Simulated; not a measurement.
# ZrS2: response to strain

ZrS2 is deformed so: equal xx and yy strain of +2 %. What stress and forces result, by LAPW, PAW and all-electron datasets made for the crystal?

Program: an electronic-structure code. Level of theory: DFT PBE, scalar-relativistic. These are calculated values, not measurements.

### Step 1. The system as given

The structure is trigonal, space group P-3m1 (No. 164). The conventional cell has a = 3.630 Å, b = 3.630 Å, c = 5.850 Å, α = 90.00°, β = 90.00°, γ = 120.00°. Zr (site symmetry -3m) has 6 S at 2.55 Å as nearest neighbours. S (site symmetry 3m) has 3 Zr at 2.55 Å as nearest neighbours.

As a file:

```cif
data_structure
_symmetry_space_group_name_H-M 'P 1'
_symmetry_Int_Tables_number 1
_cell_length_a 3.6300
_cell_length_b 3.6300
_cell_length_c 5.8500
_cell_angle_alpha 90.000
_cell_angle_beta 90.000
_cell_angle_gamma 120.000
_cell_volume 66.76
loop_
_atom_site_label
_atom_site_type_symbol
_atom_site_fract_x
_atom_site_fract_y
_atom_site_fract_z
_atom_site_occupancy
Zr1 Zr 0.00000 0.00000 0.00000 1
S1 S 0.33333 0.66667 0.24920 1
S2 S 0.66667 0.33333 0.75080 1
```

Atoms are numbered in the order of the input: Zr1, S2, S3.

### Step 2. After the deformation

Space group P-3m1 before, P-3m1 after.

### Step 3. All-electron LAPW

Input file input.yaml:

```yaml
crystal:
  lattice:
    - [3.7025990214, 0.0, 0.0]
    - [-1.8512995107, 3.2065448125, 0.0]
    - [0.0, 0.0, 5.85]
  atoms:
    - { symbol: Zr, position: [0.0, 0.0, 0.0] }
    - { symbol: S, position: [0.3333333333, 0.6666666667, 0.2492] }
    - { symbol: S, position: [0.6666666667, 0.3333333333, 0.7508] }
kpoints:
  mp_grid: { grid: [10, 10, 5] }
  band_path:
    path:
      - [0.0, 0.0, 0.0]
      - [0.5, 0.0, 0.0]
      - [0.3333333333, 0.3333333333, 0.0]
      - [0.0, 0.0, 0.0]
      - [0.0, 0.0, 0.5]
      - [0.5, 0.0, 0.5]
      - [0.3333333333, 0.3333333333, 0.5]
      - [0.0, 0.0, 0.5]
      - [0.5, 0.0, 0.5]
    npoints: 5
scf:
  occupations: { method: fermi_dirac, width: 0.01 }
hamiltonian:
  xc: pbe
  pseudopotentials: { kind: all_electron, lapw: { basis_error: 0.001 } }
output:
  forces: true
  stress: true
  eigenvalues: true
```

The run is started by

```console
dft run input.yaml --threads 1 --pin off --max-ram 4096MiB --backend cpu --events-out ev --progress --plain --runs-dir out
```

Log, cut to the lines that bear on the results:

```text
LAPW: plane waves up to 7.517 Å⁻¹, error target 1.0e-3 eV per atom; small_component_spin mean_spin; S in spheres of 1.174 Å, 14 of its electrons in bands, Dirac shells []; Zr in spheres of 1.414 Å, 28 of its electrons in bands, Dirac shells []
[...]
Pseudopotentials: kind: all_electron
Pseudopotential: Zr, LAPW, valence charge 28, Koelling and Harmon's equation, gaussian nucleus
Pseudopotential: S, LAPW, valence charge 14, Koelling and Harmon's equation, gaussian nucleus
Functional definition: PBE
[...]
Crystal: 3 atoms, lattice volume = 69.454 Å³
Basis set: ecut = 215.2801940281197 eV, 523 PW (Γ), exchange–correlation at level 2
Bands: 34, of which v1, the nominal top of the filled ones, is band 28 counted from 1 (27 counted from 0)
Symmetry: 12 space group operations
Space group: P-3m1 (ITA 164), of the structure as read, at distance tolerance 4.1e-5 Å
k-points: 58 of 500
[...]
SCF iter   1: F=—  HF=-119657.920698 eV  |F-HF|=—  |Δ(HF+E_count)|=         —  Δρ=4.59e-2  dr2=2.25e0  ethr=4.02e-3  ⟨swp⟩=2.0  Hψ=12881  notcnv=0
[...]
the basis was enlarged: its passes take 256.4 KiB over the memory plan, 1 of 1 planned eigensolver slots
[...]
SCF iter  10: F=-119657.112594 eV  HF=-119657.112594 eV  |F-HF|=1.15e-8  |Δ(HF+E_count)|=   2.40e-8  Δρ=2.60e-6  dr2=6.97e-9  ethr=8.44e-11  ⟨swp⟩=3.0  Hψ=6209  notcnv=0
[...]
NSCF: frozen V_eff on 41 k-points
SCF converged after 10 iterations
Free energy (F): -119657.112594 eV
[...]
E sigma→0 (E₀):  -119657.112594 eV
Fermi energy:    8.458895 eV
[...]
--- Forces (eV/Å), atoms counted from 1 ---
  atom   1  Zr     0.00000000     0.00000000     0.00000000
  atom   2  S      0.00000000    -0.00000000    -0.27892002
  atom   3  S     -0.00000000     0.00000000     0.27892002
[...]
--- Stress (GPa, compression-positive) ---
       -1.409426       0.000000       0.000000
        0.000000      -1.409426      -0.000000
       -0.000000      -0.000000       0.020167
  P = ⅓ Tr σ = -0.9329 GPa (-9.329 kbar)
--- Band table (eV; the first three rows and the last of 58) ---
[...]
```

Run time: 24 s. Hardware: 1 thread of Arm Neoverse V2, shared host; peak memory 0.4 GiB.

Read from it: pressure -0.93 GPa; gap 0.84 eV, indirect from Γ to L; largest force 0.279 eV/Å.

### Step 4. PAW with frozen cores

Input file input.yaml:

```yaml
crystal:
  lattice:
    - [3.7025990214, 0.0, 0.0]
    - [-1.8512995107, 3.2065448125, 0.0]
    - [0.0, 0.0, 5.85]
  atoms:
    - { symbol: Zr, position: [0.0, 0.0, 0.0] }
    - { symbol: S, position: [0.3333333333, 0.6666666667, 0.2492] }
    - { symbol: S, position: [0.6666666667, 0.3333333333, 0.7508] }
kpoints:
  mp_grid: { grid: [10, 10, 5] }
scf:
  occupations: { method: fermi_dirac, width: 0.01 }
hamiltonian:
  xc: pbe
  pseudopotentials: { kind: paw }
output:
  forces: true
  stress: true
  eigenvalues: true
  efg: { contact_densities: true }
  write_density: true
  write_potential: true
  elf: true
  volumetric_format: npy
```

The run is started by

```console
dft run input.yaml --threads 1 --pin off --max-ram 4096MiB --backend cpu --events-out ev --progress --plain --runs-dir out
```

Log:

```text
Zr: output.efg is read without spin–orbit coupling, which moves field gradients at and beside such atoms by some per cent and up to a factor of two; PAW files take it under magnetization.noncollinear and magnetization.spin_orbit
Engine: dft
Pseudopotentials: kind: paw
Pseudopotential: Zr, paw, valence charge 12, recommended cutoff 420 eV (normal)
Pseudopotential: S, paw, valence charge 6, recommended cutoff 420 eV (normal)
[... 1 set-up line as earlier in the session ...]
  parameter kappa = 0.804
  parameter beta = 0.06672455060314922
  exchange = pbe_x(kappa = kappa, mu = beta*pi^2/3)
  correlation = pbe_c(beta = beta)
Crystal: 3 atoms, lattice volume = 69.454 Å³
Basis set: ecut = 420 eV, 1387 PW (Γ), exchange–correlation on 50×50×80 points (8 copies of the dense FFT grid, shifted against one another)
Bands: 16, of which v1, the nominal top of the filled ones, is band 12 counted from 1 (11 counted from 0)
[... 2 set-up lines as earlier in the session ...]
k-points: 58 of 500
Non-local potential: Zr, projectors of the file, l = 0: 3, l = 1: 2, l = 2: 2, l = 3: 2
Non-local potential: S, projectors of the file, l = 0: 2, l = 1: 2, l = 2: 2
PAW form: soft (Blöchl's): semilocal exchange-correlation on the pseudo side does not see the compensation charge
PAW one-centre angular grid: Zr, 590 points (default); XC on 64 Gauss nodes
PAW one-centre angular grid: S, 110 points (default); XC on 64 Gauss nodes
Initial density: superposition of atomic densities (neutral atoms: chi_scale 0, normalization atom), corrected by the library's trained network
Initial wavefunctions: pseudopotential atomic-orbital guess
Functional: x = pbe(κ = 0.804, μ = 0.2195149727645171), c = pbe(β = 0.06672455060314922)
SCF iter   1: F=—  HF=-5992.612117 eV  |F-HF|=—  |Δ(HF+E_count)|=         —  Δρ=1.37e-3  dr2=1.87e-3  ethr=1.77e-3  ⟨swp⟩=6.1  Hψ=5156  notcnv=0
preconditioner: auto → Resta (q_TF=auto, 2.285 Å⁻¹)  ε∞=6.4  [insulator: Δε(μ)=0.860 eV  Ē_g=7.655 eV  σ=0.010 eV  W_gap=1.00  n_scr=22 (ndim 8)  ℏωp=17.8 eV  f_vac=0.015  D(μ)=0.00/eV (n_scr^D=0)  ε∞_Penn≈6.4]
SCF iter   2: F=—  HF=-5992.611427 eV  |F-HF|=—  |Δ(HF+E_count)|=   6.90e-4  Δρ=7.09e-4  dr2=3.49e-4  ethr=7.80e-6  ⟨swp⟩=2.3  Hψ=2145  notcnv=0
SCF iter   3: F=—  HF=-5992.611586 eV  |F-HF|=—  |Δ(HF+E_count)|=   1.59e-4  Δρ=1.76e-4  dr2=2.03e-5  ethr=1.45e-6  ⟨swp⟩=2.0  Hψ=1439  notcnv=0
SCF iter   4: F=—  HF=-5992.611683 eV  |F-HF|=—  |Δ(HF+E_count)|=   9.68e-5  Δρ=5.41e-5  dr2=2.75e-6  ethr=8.46e-8  ⟨swp⟩=2.1  Hψ=1313  notcnv=0
SCF iter   5: F=—  HF=-5992.611685 eV  |F-HF|=—  |Δ(HF+E_count)|=   2.14e-6  Δρ=1.27e-5  dr2=2.15e-7  ethr=1.15e-8  ⟨swp⟩=2.0  Hψ=1305  notcnv=0
SCF iter   6: F=-5992.611685 eV  HF=-5992.611685 eV  |F-HF|=1.14e-8  |Δ(HF+E_count)|=   1.78e-7  Δρ=5.06e-6  dr2=3.88e-8  ethr=4.17e-10  ⟨swp⟩=9.0  Hψ=5741  notcnv=0
SCF 1 converged in 6 iterations: F = -5992.611685 eV  dr2 = 3.88e-8
SCF converged after 6 iterations
Free energy (F): -5992.611685 eV
Harris-Foulkes:  -5992.611685 eV  (|F-HF|=1.14e-8)
Internal energy: -5992.611685 eV  (E = F + TS)
E sigma→0 (E₀):  -5992.611685 eV
Fermi energy:    7.377538 eV
--- Per-component energies (eV) ---
  E_band       = -170.279375
  E_kinetic    = 544.896479
  E_local      = -1287.440012  (includes V_loc(G=0)·N_el)
  E_nonlocal   = 134.538319
  E_hartree    = 446.502894
  E_xc         = -356.269150
  E_vxc        = -366.166257  (∫ρ·V_xc dr)
  E_paw        = -4153.742947  (= ΣΔE_a)
  E_vpaw       = -89.118057  (= ΣTr[D̂ρ^β])
  E_aug_tail   = 0.000027  (compensation charges beyond the density's cutoff)
  E_ewald      = -1321.097296
  E_smearing   = -0.000000  (= −TS)
  E_closure    = 0.000000  (closes the sum)
  Σ components = -5992.611685   (vs F -5992.611685, Δ=0.00e0)
--- Forces (eV/Å), atoms counted from 1 ---
  atom   1  Zr     0.00000000     0.00000000     0.00000000
  atom   2  S      0.00000000     0.00000000    -0.28096539
  atom   3  S      0.00000000    -0.00000000     0.28096539
  max |Σ_I F_I| component: 4.63e-17 eV/Å
--- Stress (GPa, compression-positive) ---
       -1.428604       0.000000       0.000000
       -0.000000      -1.428604      -0.000000
        0.000000      -0.000000       0.003071
  P = ⅓ Tr σ = -0.9514 GPa (-9.514 kbar)
--- PAW observables at the nuclei: V_zz in 10²¹ V/m², potentials from the cell's mean, atoms counted from 1 ---
  atom   1  Zr V_zz =    -0.658446   η = 0.0000   by run symmetry: allowed
            electrostatic potential = -5919.899208 V   contact ρ = 490522.212922 e/Å³
  atom   2  S  V_zz =    -0.125256   η = 0.0000   by run symmetry: allowed
            electrostatic potential = -1633.967855 V   contact ρ = 19768.370393 e/Å³
  atom   3  S  V_zz =    -0.125256   η = 0.0000   by run symmetry: allowed
            electrostatic potential = -1633.967855 V   contact ρ = 19768.370393 e/Å³
--- Band table (eV; the first three rows and the last of 58) ---
  k-point 0: bands = ["-42.2379", "-20.2808", "-20.1415", "-20.1415", "-5.7743", "-4.3191", "2.5144", "4.1015", "4.1015", "6.7262", "6.7262", "6.9510", "8.3918", "8.3918", "9.1598", "11.5960"]
  k-point 1: bands = ["-42.2379", "-20.2810", "-20.1415", "-20.1415", "-5.6953", "-4.4468", "2.8033", "4.1173", "4.1173", "6.3491", "6.6710", "6.6710", "8.3784", "8.3784", "9.3238", "11.7322"]
  k-point 2: bands = ["-42.2379", "-20.2813", "-20.1415", "-20.1415", "-5.5243", "-4.6932", "3.4720", "4.1438", "4.1438", "5.3272", "6.5837", "6.5837", "8.3561", "8.3561", "9.4518", "11.9671"]
  k-point 57: bands = ["-42.2197", "-20.3215", "-20.2765", "-20.2247", "-4.5877", "-4.4785", "3.2735", "3.4016", "4.0159", "4.7583", "5.1103", "5.2492", "9.0321", "9.5075", "9.8978", "11.9213"]
```

It took 4.8 s on 1 thread of Arm Neoverse V2, shared host; peak memory 0.4 GiB.

Read from it: pressure -0.95 GPa; gap on the k mesh 0.86 eV; largest force 0.281 eV/Å; Vzz Zr1 -0.66 (η = 0.00), S2 -0.13 (η = 0.00) (10²¹ V/m²).

Density in a lattice plane of the grid's cell (edges 3.70 and 5.85 Å, at 0.000 of the third edge), which holds Zr.

Values in e/Å³, 12 rows by 8 columns:
```
3.66 2.44 0.50 0.20 0.20 0.20 0.50 2.44
0.54 0.36 0.24 0.29 0.33 0.29 0.24 0.36
0.08 0.10 0.18 0.31 0.39 0.31 0.18 0.10
0.04 0.05 0.10 0.20 0.25 0.20 0.10 0.05
0.02 0.02 0.04 0.08 0.10 0.08 0.04 0.02
0.01 0.01 0.02 0.04 0.05 0.04 0.02 0.01
0.02 0.02 0.04 0.08 0.10 0.08 0.04 0.02
0.04 0.05 0.10 0.20 0.25 0.20 0.10 0.05
0.08 0.10 0.18 0.31 0.39 0.31 0.18 0.10
0.54 0.36 0.24 0.29 0.33 0.29 0.24 0.36
3.66 2.44 0.50 0.20 0.20 0.20 0.50 2.44
2.64 3.78 0.84 0.16 0.14 0.16 0.84 3.78
```
Columns run along the first of these edges and rows up along the second, over one cell in 8 and 12 even steps from the bottom left corner. Atoms in the plane (fractional): Zr at (0.00, 0.00).

ELF in the same plane.

Values, 12 rows by 8 columns:
```
0.72 0.78 0.27 0.26 0.45 0.26 0.27 0.78
0.35 0.19 0.23 0.67 0.74 0.67 0.23 0.19
0.04 0.11 0.50 0.76 0.79 0.76 0.50 0.11
0.04 0.11 0.43 0.70 0.75 0.70 0.43 0.11
0.01 0.03 0.13 0.30 0.37 0.30 0.13 0.03
0.01 0.01 0.02 0.03 0.04 0.03 0.02 0.01
0.01 0.03 0.13 0.30 0.37 0.30 0.13 0.03
0.04 0.11 0.43 0.70 0.75 0.70 0.43 0.11
0.04 0.11 0.50 0.76 0.79 0.76 0.50 0.11
0.35 0.19 0.23 0.67 0.74 0.67 0.23 0.19
0.72 0.78 0.27 0.26 0.45 0.26 0.27 0.78
0.00 0.70 0.44 0.10 0.20 0.10 0.44 0.70
```
Columns run along the first of these edges and rows up along the second, over one cell in 8 and 12 even steps from the bottom left corner. Atoms in the plane (fractional): Zr at (0.00, 0.00).

Both are smooth fields of the valence electrons: close to the nuclei they are not physical.

The highest ELF values outside the cores: 0.92 beside S, off the lines to its neighbours, 0.9 Å from S.

### Step 5. Datasets made for this crystal

input.yaml: that of step 4 with these lines changed.

```diff
@@ -15,3 +15,3 @@
   xc: pbe
-  pseudopotentials: { kind: paw }
+  pseudopotentials: { kind: all_electron, datasets: crystal }
 output:
@@ -21,5 +21 @@
   efg: { contact_densities: true }
-  write_density: true
-  write_potential: true
-  elf: true
-  volumetric_format: npy
```

The run is started by

```console
dft run input.yaml --threads 1 --pin off --max-ram 4096MiB --backend cpu --events-out ev --progress --plain --runs-dir out
```

Log:

```text
hamiltonian.pseudopotentials.datasets: crystal makes datasets for this crystal and solves the spheres of its atoms anew in each pass: cutoff 240.0 eV, the density's 960.0 eV; for an error of 0.50 meV an atom under PBE, 1.5 meV for the cell; an energy difference from a run of another recipe may be off by several times the error for the cell, under r2SCAN by more, where some 0.1 meV an atom stays at smaller errors; S in spheres of 1.212 Å, 6 of its electrons in bands; Zr in spheres of 1.371 Å, 12 of its electrons in bands
Zr: output.efg is read without spin–orbit coupling, which moves field gradients at and beside such atoms by some per cent and up to a factor of two; PAW files take it under magnetization.noncollinear and magnetization.spin_orbit
[... 2 set-up lines as earlier in the session ...]
Pseudopotential: Zr, paw, valence charge 12, recommended cutoff 240 eV (normal), Koelling and Harmon's equation, gaussian nucleus
Pseudopotential: S, paw, valence charge 6, recommended cutoff 240 eV (normal), Koelling and Harmon's equation, gaussian nucleus
[... 5 set-up lines as earlier in the session ...]
Crystal: 3 atoms, lattice volume = 69.454 Å³
Basis set: ecut = 240 eV, 591 PW (Γ), exchange–correlation on 40×40×60 points (8 copies of the dense FFT grid, shifted against one another)
Bands: 16, of which v1, the nominal top of the filled ones, is band 12 counted from 1 (11 counted from 0)
[... 2 set-up lines as earlier in the session ...]
k-points: 58 of 500
Non-local potential: Zr, projectors of the file, l = 0: 2, l = 1: 2, l = 2: 2
Non-local potential: S, projectors of the file, l = 0: 1, l = 1: 1, l = 2: 2
[... 1 set-up line as earlier in the session ...]
PAW one-centre angular grid: Zr, 590 points (default); XC on its mesh's 1891 points in the sphere
PAW one-centre angular grid: S, 110 points (default); XC on its mesh's 1947 points in the sphere
Initial density: superposition of atomic densities (neutral atoms: chi_scale 0, normalization atom)
[... 2 set-up lines as earlier in the session ...]
iter 1 solved again at ethr=1.34e-2 eV; its pass at ethr=1.00e-1 eV (dr2=3.22e0 eV) is discarded
SCF iter   1: F=—  HF=-119657.907524 eV  |F-HF|=—  |Δ(HF+E_count)|=         —  Δρ=5.22e-2  dr2=3.18e0  ethr=1.34e-2  ⟨swp⟩=2.3  Hψ=4870  notcnv=0
preconditioner: auto → Resta (q_TF=auto, 2.285 Å⁻¹)  ε∞=5.4  [insulator: Δε(μ)=1.821 eV  Ē_g=8.517 eV  σ=0.010 eV  W_gap=1.00  n_scr=22 (ndim 8)  ℏωp=17.8 eV  f_vac=0.000  D(μ)=0.00/eV (n_scr^D=0)  ε∞_Penn≈5.4]
SCF iter   2: F=—  HF=-119657.170027 eV  |F-HF|=—  |Δ(HF+E_count)|=   7.37e-1  Δρ=2.13e-2  dr2=4.21e-1  ethr=1.32e-2  ⟨swp⟩=3.1  Hψ=2071  notcnv=0  defer=4
SCF iter   3: F=—  HF=-119657.105705 eV  |F-HF|=—  |Δ(HF+E_count)|=   6.43e-2  Δρ=8.56e-3  dr2=5.22e-2  ethr=1.75e-3  ⟨swp⟩=3.7  Hψ=2518  notcnv=0  defer=7
iter 4 solved again at ethr=1.57e-5 eV; its pass at ethr=2.17e-4 eV (dr2=3.76e-3 eV) is discarded
SCF iter   4: F=—  HF=-119657.112248 eV  |F-HF|=—  |Δ(HF+E_count)|=   6.54e-3  Δρ=2.04e-3  dr2=4.10e-3  ethr=1.57e-5  ⟨swp⟩=3.6  Hψ=4885  notcnv=1  defer=21
SCF iter   5: F=—  HF=-119657.113021 eV  |F-HF|=—  |Δ(HF+E_count)|=   7.73e-4  Δρ=6.51e-4  dr2=4.49e-4  ethr=1.57e-5  ⟨swp⟩=3.3  Hψ=2149  notcnv=0  defer=13
SCF iter   6: F=—  HF=-119657.113483 eV  |F-HF|=—  |Δ(HF+E_count)|=   4.62e-4  Δρ=1.85e-4  dr2=3.31e-5  ethr=1.87e-6  ⟨swp⟩=3.2  Hψ=2300  notcnv=0  defer=11
SCF iter   7: F=—  HF=-119657.113530 eV  |F-HF|=—  |Δ(HF+E_count)|=   4.65e-5  Δρ=4.23e-5  dr2=2.10e-6  ethr=1.38e-7  ⟨swp⟩=3.2  Hψ=2118  notcnv=0  defer=8
SCF iter   8: F=—  HF=-119657.113542 eV  |F-HF|=—  |Δ(HF+E_count)|=   1.26e-5  Δρ=2.19e-5  dr2=2.89e-7  ethr=8.77e-9  ⟨swp⟩=3.1  Hψ=2003  notcnv=0  defer=4
SCF iter   9: F=-119657.113543 eV  HF=-119657.113543 eV  |F-HF|=6.36e-8  |Δ(HF+E_count)|=   5.78e-7  Δρ=5.31e-6  dr2=2.95e-8  ethr=1.21e-9  ⟨swp⟩=3.1  Hψ=1926  notcnv=0  defer=3
SCF 1 converged in 9 iterations: F = -119657.113538 eV  dr2 = 2.95e-8
  Residual-converged pass: ⟨swp⟩=4.2  Hψ=2486  notcnv=0  max |occ|·‖R‖ = 6.4e-6 eV (tolerance 6.5e-6 eV)  dr2=2.92e-8  dr2_onsite=4.94e-9  max |Δocc| = 0.0e0
SCF converged after 9 iterations
Free energy (F): -119657.113538 eV
Harris-Foulkes:  -119657.113538 eV  (|F-HF|=6.36e-8)
Internal energy: -119657.113538 eV  (E = F + TS)
E sigma→0 (E₀):  -119657.113538 eV
Past the cutoff: the bands carry plane waves up to 1.75 times it, of which those up to 1.5 times it add -0.000268 eV an atom, each by itself; the spheres take 0.000115 eV an atom off the energy for waves past 1.75 times it
By the cutoff:   a pressure is off by up to 0.005 GPa (1.2 times the spheres' own share and the shells' term, over an atom's volume, and 0.004 GPa: a bound that held against runs at twice the plane waves)
Past the cutoffs: a stress includes 0.0009 GPa for waves and charges beyond them, in addition to the slope of what the spheres take
In the spheres:  the bands' charges fall short by 1.2e-6 e at most (sound up to 1e-3)
Fermi energy:    8.458810 eV
--- Per-component energies (eV) ---
  The terms above E_closure are by the made datasets' own strengths, without shells solved beside the bands.
--- Forces (eV/Å), atoms counted from 1 ---
  atom   1  Zr     0.00000000     0.00000000     0.00000000
  atom   2  S      0.00000000     0.00000000    -0.27876861
  atom   3  S     -0.00000000    -0.00000000     0.27876861
  max |Σ_I F_I| component: 9.25e-18 eV/Å
--- Stress (GPa, compression-positive) ---
       -1.409241      -0.000000       0.000000
       -0.000000      -1.409241      -0.000000
        0.000000      -0.000000       0.020404
  P = ⅓ Tr σ = -0.9327 GPa (-9.327 kbar)
--- PAW observables at the nuclei: V_zz in 10²¹ V/m², potentials from the cell's mean, atoms counted from 1 ---
  atom   1  Zr V_zz =    -0.638073   η = 0.0000   by run symmetry: allowed
            electrostatic potential = -5919.945810 V   contact ρ = 490589.042572 e/Å³
  atom   2  S  V_zz =    -0.119981   η = 0.0000   by run symmetry: allowed
            electrostatic potential = -1633.821245 V   contact ρ = 19786.461822 e/Å³
  atom   3  S  V_zz =    -0.119981   η = 0.0000   by run symmetry: allowed
            electrostatic potential = -1633.821245 V   contact ρ = 19786.461822 e/Å³
--- Band table (eV; the first three rows and the last of 58) ---
  k-point 0: bands = ["-41.1549", "-19.1989", "-19.0594", "-19.0594", "-4.6919", "-3.2373", "3.5958", "5.1840", "5.1840", "7.8075", "7.8075", "8.0321", "9.4742", "9.4742"]
  k-point 1: bands = ["-41.1549", "-19.1991", "-19.0594", "-19.0594", "-4.6129", "-3.3651", "3.8845", "5.1998", "5.1998", "7.4306", "7.7522", "7.7522", "9.4608", "9.4608"]
  k-point 2: bands = ["-41.1549", "-19.1995", "-19.0594", "-19.0594", "-4.4417", "-3.6116", "4.5527", "5.2263", "5.2263", "6.4094", "7.6649", "7.6649", "9.4385", "9.4385"]
  k-point 57: bands = ["-41.1367", "-19.2394", "-19.1944", "-19.1429", "-3.5053", "-3.3963", "4.3556", "4.4836", "5.0979", "5.8397", "6.1910", "6.3300", "10.1145", "10.5897"]
```

It took 8.7 s on 1 thread of Arm Neoverse V2, shared host; peak memory 0.5 GiB.

This run gives: pressure -0.93 GPa; gap on the k mesh 0.86 eV; largest force 0.279 eV/Å; Vzz Zr1 -0.64 (η = 0.00), S2 -0.12 (η = 0.00) (10²¹ V/m²).

### Step 6. Stress and forces compared

Stress (GPa, compression positive):

```
          method     xx     yy    zz    yz    xz    xy
            LAPW  -1.41  -1.41  0.02  0.00  0.00  0.00
             PAW  -1.43  -1.43  0.00  0.00  0.00  0.00
crystal datasets  -1.41  -1.41  0.02  0.00  0.00  0.00
```

Forces (eV/Å):

```
atom  LAPW x  LAPW y  LAPW z  PAW x  PAW y   PAW z  crystal datasets x  crystal datasets y  crystal datasets z
 Zr1   0.000   0.000   0.000  0.000  0.000   0.000               0.000               0.000               0.000
  S2   0.000   0.000  -0.279  0.000  0.000  -0.281               0.000               0.000              -0.279
  S3   0.000   0.000   0.279  0.000  0.000   0.281               0.000               0.000               0.279
```

| method | pressure (GPa) | gap on the k mesh (eV) | largest force (eV/Å) | Vzz Zr1 (10²¹ V/m²) | Vzz S2 (10²¹ V/m²) | SCF cycles, all passes |
| --- | --- | --- | --- | --- | --- | --- |
| LAPW | -0.93 | 0.86 | 0.279 | – | – | 10 |
| PAW | -0.95 | 0.86 | 0.281 | -0.66 | -0.13 | 6 |
| crystal datasets | -0.93 | 0.86 | 0.279 | -0.64 | -0.12 | 9 |

### Step 7. Summary of results

| quantity | value |
| --- | --- |
| pressure | LAPW -0.93, PAW -0.95, crystal datasets -0.93 GPa |
| largest shear or deviatoric stress (LAPW) | 0.95 GPa |

What this shows: The largest part of the stress beyond the pressure is 0.95 GPa in size, in the zz component; the atoms are carried along and not relaxed. No run of the undeformed cell stands beside it, so the pressure holds what the given cell had before the change. PAW: stress within 0.02 GPa of LAPW, forces within 2 meV/Å. Crystal datasets: stress within 0.01 GPa of LAPW, forces within 1 meV/Å.
